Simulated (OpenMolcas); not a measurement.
**Cu⁴⁺ among point charges: CASSCF and CASPT2 levels and susceptibility**

Aim: the splitting of the states of Cu⁴⁺ in the field of 6 point charges, its lowest levels with spin-orbit coupling and its magnetic susceptibility.

The numbers are computed with OpenMolcas 26.06 (state-averaged CASSCF and CASPT2, spin-orbit coupling by RASSI with atomic mean-field integrals), except any that are marked as measured or tabulated.

## 1. The system

| Quantity | Value |
| --- | --- |
| Species | Cu⁴⁺ (copper, Z = 29, 25 electrons) |
| Basis | ANO-RCC-VDZP [5s4p2d1f], 34 functions |
| Scalar Hamiltonian | DKH2, point nucleus |
| Inactive shells | 1s 2s 2p 3s 3p |
| Active space | 7 electrons in 5 orbitals (3d) |
| Some configurations of this space | 3d⁷ |
| Orbitals | optimised for each spin and parity, averaged over all roots |

Outer shells as boxes (Hund's rule):

3d7
```
3d [↑↓][↑↓][↑ ][↑ ][↑ ]
```

The ion sits among 6 point charges of -2 e arranged as an octahedron (Oh), 2.03 Å from the ion.

The work runs as a chain of OpenMolcas steps in one folder; each step below is one input file. Labels, J, g values, rates, χT and fits are worked out afterwards by a script from the matrices that RASSI stores. The input lists half of the charges; inversion (Group=XYZ) makes the rest.

## 2. Basis and integrals

a.inp

```
&GATEWAY
Coord
1

Cu 0.0 0.0 0.0
Basis=ANO-RCC-VDZP
Group=XYZ
NoMove
AngMom=0.0 0.0 0.0
AMFI
XField
3 Angstrom 0
2.030000 0.000000 0.000000 -2.000000
0.000000 2.030000 0.000000 -2.000000
0.000000 0.000000 2.030000 -2.000000
&SEWARD
```

The run is started by

```
$ OMP_NUM_THREADS=1 MOLCAS_MEM=1689 MOLCAS_PROJECT=a pymolcas a.inp > a.log
```

Standard output:

```text
Basis set label: CU.ANO-RCC...5S4P2D1F.

      Electronic valence basis set:
      ------------------
      Associated Effective Charge  29.000000 au
      Associated Actual Charge     29.000000 au
      Nuclear Model: Point charge

      Shell  nPrim  nBasis  Cartesian Spherical Contaminant
         s      21       5        X
         p      15       4        X
         d      10       2                 X
         f       6       1                 X
                  Relativistic Douglas-Kroll-Hess integrals:
                    - DKH order of Hamiltonian: 2
                    - DKH order of Properties : 0
                  Atomic mean-field integrals
```

## 3. Reference wave functions, quartets of even parity, 10 roots

a.inp

```
&RASSCF
FileOrb=start.orb
Symmetry=1
Spin=4
nActEl=7 0 0
Inactive=3 6
Ras2=5 0
CIRoot=10 10 1
SDav=10
CIMx=300
Iter=120 100
PrWF=0.3
OrbListing=Nothing
MaxOrb=0
>>> COPY $Project.JobIph JOB001
```

The run is started by

```
$ OMP_NUM_THREADS=1 MOLCAS_MEM=1689 MOLCAS_PROJECT=a pymolcas a.inp > a.log
```

start.orb holds the contracted functions of the basis, ordered by shell, or the orbitals of the step before.

Standard output (excerpt; [...] marks lines left out):

```text
[...]
      Number of active orbitals                  5
[...]
      Spin quantum number                      1.5
[...]
      Active orbitals                            5   0
[...]
      Number of CSFs                            10
      Number of root(s) required                10
[...]
      Convergence after  8 iterations
[...]
      Natural orbitals and occupation numbers for root  1
      sym 1:   1.882210   1.882210   1.117790   1.117790   1.000000
      Natural orbitals and occupation numbers for root  2
      sym 1:   1.105821   1.894179   1.894179   1.000000   1.105821
      Natural orbitals and occupation numbers for root  3
      sym 1:   1.927616   1.072384   1.000000   1.927616   1.072384
::    RASSCF root number  1 Total energy:  -1661.39341961
::    RASSCF root number  2 Total energy:  -1661.39341961
::    RASSCF root number  3 Total energy:  -1661.39341961
[...]
::    RASSCF root number  7 Total energy:  -1661.37803478
::    RASSCF root number  8 Total energy:  -1661.27977205
::    RASSCF root number  9 Total energy:  -1661.27977205
::    RASSCF root number 10 Total energy:  -1661.27977205
```

## 4. CASSCF: doublets of even parity, 40 roots

a.inp

```
&RASSCF
FileOrb=start.orb
Symmetry=1
Spin=2
nActEl=7 0 0
Inactive=3 6
Ras2=5 0
CIRoot=40 40 1
SDav=40
CIMx=300
Iter=120 100
PrWF=0.3
OrbListing=Nothing
MaxOrb=0
>>> COPY $Project.JobIph JOB002
```

The run is started by

```
$ OMP_NUM_THREADS=1 MOLCAS_MEM=1689 MOLCAS_PROJECT=a pymolcas a.inp > a.log
```

Standard output (excerpt; [...] marks lines left out):

```text
[...]
      Number of active orbitals                  5
[...]
      Spin quantum number                      0.5
[...]
      Active orbitals                            5   0
[...]
      Number of CSFs                            40
      Number of root(s) required                40
[...]
      Convergence after  7 iterations
[...]
      Natural orbitals and occupation numbers for root  1
      sym 1:   1.659076   1.653565   1.565260   1.289046   0.833053
      Natural orbitals and occupation numbers for root  2
      sym 1:   1.592858   1.598369   0.833053   1.686674   1.289046
      Natural orbitals and occupation numbers for root  3
      sym 1:   1.510266   1.455117   1.510238   1.154833   1.369545
::    RASSCF root number  1 Total energy:  -1661.28105975
::    RASSCF root number  2 Total energy:  -1661.28105975
::    RASSCF root number  3 Total energy:  -1661.27994292
[...]
::    RASSCF root number 27 Total energy:  -1661.22802143
::    RASSCF root number 28 Total energy:  -1661.22802143
::    RASSCF root number 29 Total energy:  -1661.13514310
::    RASSCF root number 30 Total energy:  -1661.13514310
```

## 5. RASSI: spin-orbit coupling between the states

a.inp

```
&RASSI
NrOfJobIphs=2 10 40
1 2 3 4 5 6 7 8 9 10
1 2 3 4 5 6 7 8 9 10 11 12 13 14 15 16 17 18 19 20 21 22 23 24 25 26 27
28 29 30 31 32 33 34 35 36 37 38 39 40
IphNames
JOB001
JOB002
EJob
SpinOrbit
DIPRint=1.0
SOCoupling=1000.0
Subsets=2
Property=9
'ANGMOM' 1 'ANGMOM' 2 'ANGMOM' 3 'MLTPL  1' 1 'MLTPL  1' 2 'MLTPL  1' 3
'AMFI' 1 'AMFI' 2 'AMFI' 3
SOProperty=3
'ANGMOM' 1 'ANGMOM' 2 'ANGMOM' 3
```

Standard output:

```text
SPIN-FREE ENERGIES:
  (Shifted by EMIN (a.u.) =      -1661.3934196066)

 SF State       Relative EMIN(au)   Rel lowest level(eV)    D:o, cm**(-1)      L_eff

     1             0.0000000000        0.0000000000              0.0000         3.0
     2             0.0000000000        0.0000000000              0.0000         3.0
     3             0.0000000000        0.0000000000              0.0000         3.0
     4             0.0068779523        0.1871586177           1509.5361         3.0
     5             0.0068779523        0.1871586177           1509.5361         3.0
     6             0.0068779523        0.1871586177           1509.5361         3.0
     7             0.0153848307        0.4186425717           3376.5801         3.0
    11             0.1123598578        3.0574674896          24660.1384         4.0
    12             0.1123598578        3.0574674896          24660.1384         4.0
    13             0.1134766861        3.0878579359          24905.2539         4.0
    14             0.1134766861        3.0878579359          24905.2539         4.0
    15             0.1134766861        3.0878579359          24905.2539         4.0
    10             0.1136475607        3.0925076704          24942.7565         1.0
     8             0.1136475607        3.0925076704          24942.7565         1.0
     9             0.1136475607        3.0925076704          24942.7565         1.0
    16             0.1144018205        3.1130321253          25108.2974         4.0
    17             0.1144018205        3.1130321253          25108.2974         4.0
    18             0.1144018205        3.1130321253          25108.2974         4.0
    19             0.1160989155        3.1592124321          25480.7667         4.0
    20             0.1480218797        4.0278805406          32487.0475         3.0
    21             0.1480218797        4.0278805406          32487.0475         3.0
    22             0.1480218797        4.0278805406          32487.0475         3.0
    23             0.1491917999        4.0597156907          32743.8153         4.9
    24             0.1491917999        4.0597156907          32743.8153         4.9
    25             0.1491917999        4.0597156907          32743.8153         4.9
    26             0.1506223284        4.0986423554          33057.7800         4.9
    27             0.1506223284        4.0986423554          33057.7800         4.9
    28             0.1512608268        4.1160167828          33197.9142         4.9
    29             0.1512608268        4.1160167828          33197.9142         4.9
    30             0.1512608268        4.1160167828          33197.9142         4.9
    31             0.1563119484        4.2534648032          34306.5073         4.1
    32             0.1563119484        4.2534648032          34306.5073         4.1
    33             0.1563119484        4.2534648032          34306.5073         4.1
    34             0.1636992645        4.4544839141          35927.8357         2.1
    35             0.1636992645        4.4544839141          35927.8357         2.1
    36             0.1653981804        4.5007137707          36300.7047         2.3
    37             0.1653981804        4.5007137707          36300.7047         2.3
    38             0.1653981804        4.5007137707          36300.7047         2.3
    39             0.2582765054        7.0280617472          56685.1408         3.0
    40             0.2582765054        7.0280617472          56685.1408         3.0
Eigenvalues of complex Hamiltonian:
   -----------------------------------
  (Shifted by EMIN (a.u.) =      -1661.3934196066)

 SO State       Relative EMIN(au)   Rel lowest level(eV)    D:o, cm**(-1)     J-value

     1            -0.0070315292        0.0000000000              0.0000         3.6
     2            -0.0070315292        0.0000000000              0.0000         3.6
     3            -0.0053120095        0.0467905143            377.3909         3.5
     4            -0.0053120095        0.0467905143            377.3909         3.6
     5            -0.0053120095        0.0467905143            377.3909         3.5
     6            -0.0053120095        0.0467905143            377.3909         3.4
     7            -0.0020525467        0.1354850136           1092.7603         3.5
     8            -0.0020525467        0.1354850136           1092.7603         3.1
     9            -0.0020525467        0.1354850136           1092.7603         3.5
    10            -0.0020525467        0.1354850136           1092.7603         3.2
    11             0.0022750737        0.2532455665           2042.5632         2.6
    12             0.0022750737        0.2532455665           2042.5632         2.6
    13             0.0060465325        0.3558721864           2870.3028         2.6
    14             0.0060465325        0.3558721864           2870.3028         2.6
    15             0.0060465325        0.3558721864           2870.3028         3.1
    16             0.0060465325        0.3558721864           2870.3028         3.1
    17             0.0061011038        0.3573571479           2882.2798         2.8
    18             0.0061011038        0.3573571479           2882.2798         2.8
    19             0.0097060646        0.4554531280           3673.4772         2.2
    20             0.0097060646        0.4554531280           3673.4772         2.2
    21             0.0103671274        0.4734415649           3818.5637         1.7
    22             0.0103671274        0.4734415649           3818.5637         2.0
    23             0.0103671274        0.4734415649           3818.5637         1.8
    24             0.0103671274        0.4734415649           3818.5637         1.9
    25             0.0187163794        0.7006362854           5651.0127         2.0
    26             0.0187163794        0.7006362854           5651.0127         1.6
    27             0.0187163794        0.7006362854           5651.0127         1.6
    28             0.0187163794        0.7006362854           5651.0127         2.0
    29             0.1084817712        3.1432770319          25352.2390         3.6
    30             0.1084817712        3.1432770319          25352.2390         3.6
    31             0.1084817712        3.1432770319          25352.2390         3.5
    32             0.1084817712        3.1432770319          25352.2390         3.5
    33             0.1104453960        3.1967099863          25783.2048         3.8
    34             0.1104453960        3.1967099863          25783.2048         3.4
    35             0.1104453960        3.1967099864          25783.2048         3.5
    36             0.1104453960        3.1967099864          25783.2048         3.1
    37             0.1108325094        3.2072438781          25868.1664         2.0
    38             0.1108325094        3.2072438781          25868.1664         2.0
    39             0.1109647001        3.2108409699          25897.1789         2.3
    40             0.1109647001        3.2108409699          25897.1789         2.5
    41             0.1109647001        3.2108409699          25897.1789         1.9
Weights of the five most important spin-orbit-free states for each spin-orbit state.

 SO State  Total energy (au)           Spin-free states, spin, and weights
 -------------------------------------------------------------------------------------------------------
    1        -0.007032       1 1.5  0.3161    2 1.5  0.3161    3 1.5  0.3161    4 1.5  0.0159    6 1.5  0.0159
    2        -0.007032       2 1.5  0.3161    1 1.5  0.3161    3 1.5  0.3161    4 1.5  0.0159    6 1.5  0.0159
    3        -0.005312       3 1.5  0.4392    2 1.5  0.1897    1 1.5  0.1515    5 1.5  0.0937    6 1.5  0.0626
    4        -0.005312       1 1.5  0.3785    2 1.5  0.3129    3 1.5  0.0891    4 1.5  0.0862    6 1.5  0.0830
    5        -0.005312       3 1.5  0.4263    2 1.5  0.2271    1 1.5  0.1270    5 1.5  0.0952    6 1.5  0.0620
    6        -0.005312       1 1.5  0.3836    2 1.5  0.3108    3 1.5  0.0860    4 1.5  0.0841    6 1.5  0.0789
    7        -0.002053       3 1.5  0.2138    1 1.5  0.1903    2 1.5  0.1813    6 1.5  0.1529    5 1.5  0.1115
    8        -0.002053       2 1.5  0.2126    1 1.5  0.1949    3 1.5  0.1779    4 1.5  0.1443    5 1.5  0.1345
    9        -0.002053       3 1.5  0.2118    1 1.5  0.1947    2 1.5  0.1789    6 1.5  0.1739    5 1.5  0.1131
   10        -0.002053       2 1.5  0.2077    1 1.5  0.2007    3 1.5  0.1770    4 1.5  0.1600    5 1.5  0.1348
   11         0.002275       2 1.5  0.2851    1 1.5  0.2851    3 1.5  0.2851    4 1.5  0.0478    6 1.5  0.0478
   12         0.002275       2 1.5  0.2851    1 1.5  0.2851    3 1.5  0.2851    6 1.5  0.0478    4 1.5  0.0478
```

These steps: 5.5 s of run time, 1 thread of AMD EPYC 9B45 (Zen 5), shared host.

States without spin-orbit coupling:

| state | degeneracy | E (cm-1) | free-ion L (%) |
| --- | --- | --- | --- |
| 4T1 | 3 | 0 | F (100) |
| 4T2 | 3 | 1510 | F (100) |
| 4A2 | 1 | 3377 | F (100) |
| 2E | 2 | 24660 | G (93) |
| 2T2 | 3 | 24905 | G (99) |
| 4T1 | 3 | 24943 | P (100) |
| 2T1 | 3 | 25108 | G (97) |
| 2A1 | 1 | 25481 | G (100) |
| 2T1 | 3 | 32487 | P (65) |
| 2T1 | 3 | 32744 | H (97) |
| 2E | 2 | 33058 | H (95) |
| 2T2 | 3 | 33198 | H (94) |
| 2T1 | 3 | 34307 | H (66) |
| 2E | 2 | 35928 | D (97) |
| 2T2 | 3 | 36301 | D (94) |
| 2T1 | 3 | 56685 | F (100) |
| 2T2 | 3 | 56816 | F (100) |
| 2A2 | 1 | 57083 | F (100) |
| 2E | 2 | 88592 | D (100) |
| 2T2 | 3 | 88626 | D (100) |

With spin-orbit coupling:

| E (cm-1) | Degeneracy | Label | 2S+1 | g |
| --- | --- | --- | --- | --- |
| 0.0 | 2 | Γ6 | 4 | 4.97 4.97 4.97 |
| 377.4 | 4 | Γ8 | 4 |  |
| 1093 | 4 | Γ8 | 4 |  |
| 2043 | 2 | Γ7 | 4 | 1.14 1.14 1.14 |
| 2870 | 4 | Γ8 | 4 |  |
| 2882 | 2 | Γ6 | 4 | 2.97 2.97 2.97 |
| 3673 | 2 | Γ7 | 4 | 0.86 0.86 0.86 |
| 3819 | 4 | Γ8 | 4 |  |
| 5651 | 4 | Γ8 | 4 |  |
| 25352 | 4 | Γ8 | 2 |  |
| 25783 | 4 | Γ8 | 2 |  |
| 25868 | 2 | Γ7 | 4 | 2.66 2.66 2.66 |
| 25897 | 4 | Γ8 | 4 |  |
| 26237 | 2 | Γ6 | 2 | 3.92 3.92 3.92 |
| 26278 | 4 | Γ8 | 4 |  |
| 27146 | 2 | Γ6 | 4 | 2.57 2.57 2.57 |
| 27219 | 4 | Γ8 | 2 |  |
| 27237 | 2 | Γ7 | 2 | 2.61 2.61 2.61 |
| 27577 | 2 | Γ6 | 2 | 1.92 1.92 1.92 |
| 33401 | 4 | Γ8 | 2 |  |
| 33750 | 2 | Γ6 | 2 | 3.88 3.88 3.88 |
| 33885 | 4 | Γ8 | 2 |  |
| 34222 | 2 | Γ7 | 2 | 3.86 3.86 3.86 |
| 34965 | 4 | Γ8 | 2 |  |

Principal g values are given for doublets only; a zero marks a field direction without first-order Zeeman splitting.

Powder χT (cm³ K/mol): 2.34 at 2 K, 2.37 at 5 K, 2.43 at 10 K, 2.54 at 20 K, 2.88 at 50 K, 3.44 at 100 K, 3.90 at 150 K, 4.22 at 200 K, 4.45 at 250 K, 4.60 at 300 K.

A ligand-field fit to the states below 45000 cm-1 gives 10Dq = 1730 cm-1, B = 1584 cm-1 and C = 5904 cm-1 (C/B = 3.73), with a deviation of 63 cm-1.

(Continued in part 2 of 2.)
